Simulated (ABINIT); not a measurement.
A calculation with ABINIT 10.8.3 (patched build) of Au (native input, structure from a POSCAR):

The input run.abi:

```
# Pseudopotentials
pp_dirpath "./"
pseudos "Au.GGA_PBE-JTH.xml"

# Structure
structure "poscar:POSCAR"
natom 1
chkprim 0
chksymtnons 0
tolsym 1.0e-6

# Plane-wave basis
ecut 20.0
pawecutdg 40.0
pawxcdev 0

# k points
kptopt 1
ngkpt 11 12 11
nshiftk 1
shiftk 0.0 0.0 0.0

# Exchange and correlation
ixc 11

# Bands and occupations
nband 10
occopt 3
tsmear 0.05 eV

# SCF cycle
nstep 100
tolvrs 1.0e-9

# Output
iomode 3
prtwf 0
prteig 0
prtebands 0
enunit 2
prtden 1
prtvha 1
prtvclmb 1
prtpot 1
```

Contents of POSCAR:

```
Au
1.0
   -0.0417739400      1.9534674600      2.1836343100
    2.0212981700      0.0837522500      2.0581081200
    2.1322925200      1.9389356200     -0.0272421100
Au
1
Direct
    0.0000000000      0.0000000000      0.0000000000  Au
```

Potentials or basis: JTH PAW PBE v2.0.

The run is started by

```console
$ abinit run.abi > log 2>&1
```

This isn't the form of Au at room conditions, which is fcc.

**Question.** Write the same calculation in another form: ASE script, structure from a P1 CIF.

**Answer.** As run:

Contents of run.py:

```python
import json, os
import numpy as np
from ase.units import GPa
from ase.calculators.abinit import Abinit, AbinitProfile
from ase.io import read

atoms = read('Au.cif')

profile = AbinitProfile(command='abinit', pp_paths=[os.path.abspath('pseudos')])
params = dict(
    pps='pawxml', xc='PBE',
    chksymtnons=0,
    tolsym=1e-06,
    ecut=544.2277,
    pawecutdg=1088.4554,
    pawxcdev=0,
    kptopt=1,
    ngkpt=[11, 12, 11],
    nshiftk=1,
    shiftk=[0.0, 0.0, 0.0],
    ixc=11,
    nband=10,
    occopt=3,
    tsmear=0.05,
    nstep=100,
    tolvrs=1e-09,
    prtwf=0,
    prtden=0,
)

atoms.calc = Abinit(profile=profile, directory='run', **params)
energy = atoms.get_potential_energy()
forces = atoms.get_forces()
stress = atoms.get_stress()
print(f'energy {energy:.6f} eV')
print('forces (eV/A)')
print(np.round(forces, 5))
print('stress (GPa, Voigt, tension positive)', np.round(stress / GPa, 4))
json.dump(dict(energy=energy, forces=forces.tolist(), stress=stress.tolist(), cell=atoms.cell.tolist(), frac=atoms.get_scaled_positions(wrap=False).tolist()), open('results.json', 'w'))
```

Au.cif

```cif
data_Au
_cell_length_a 2.93019436
_cell_length_b 2.88590883
_cell_length_c 2.88216670
_cell_angle_alpha 57.92988849
_cell_angle_beta 64.47528671
_cell_angle_gamma 57.26049671
_space_group_name_H-M_alt 'P1'
_space_group_name_Hall 'P 1'
_space_group_IT_number 1
loop_
_space_group_symop_operation_xyz
'x,y,z'
loop_
_atom_site_label
_atom_site_type_symbol
_atom_site_symmetry_multiplicity
_atom_site_Wyckoff_symbol
_atom_site_fract_x
_atom_site_fract_y
_atom_site_fract_z
_atom_site_occupancy
Au1 Au 1 a 0.0000000000 0.0000000000 0.0000000000 1
```

Potentials or basis: JTH PAW PBE v2.0.

Command:

```bash
$ python run.py
```

Both were run:

|  | native input, structure from a POSCAR | ASE script, structure from a P1 CIF |
| --- | --- | --- |
| Pressure | 10.2 GPa | 10.2 GPa |
| Band gap on the k mesh | none (metal or under the smearing width) | none (metal or under the smearing width) |
| Valence electrons inside the program's atomic spheres | Au 9.51 (radii [1.3275] Å) | Au 9.51 (radii [1.3275] Å) |

Keys that steer only the numerical path or the files written may differ.

Time and hardware: two timed runs behind this (PBE single point) took 3.5 min of wall time each, on one thread of Arm Neoverse V1. The hosts were shared, so the times are rough.
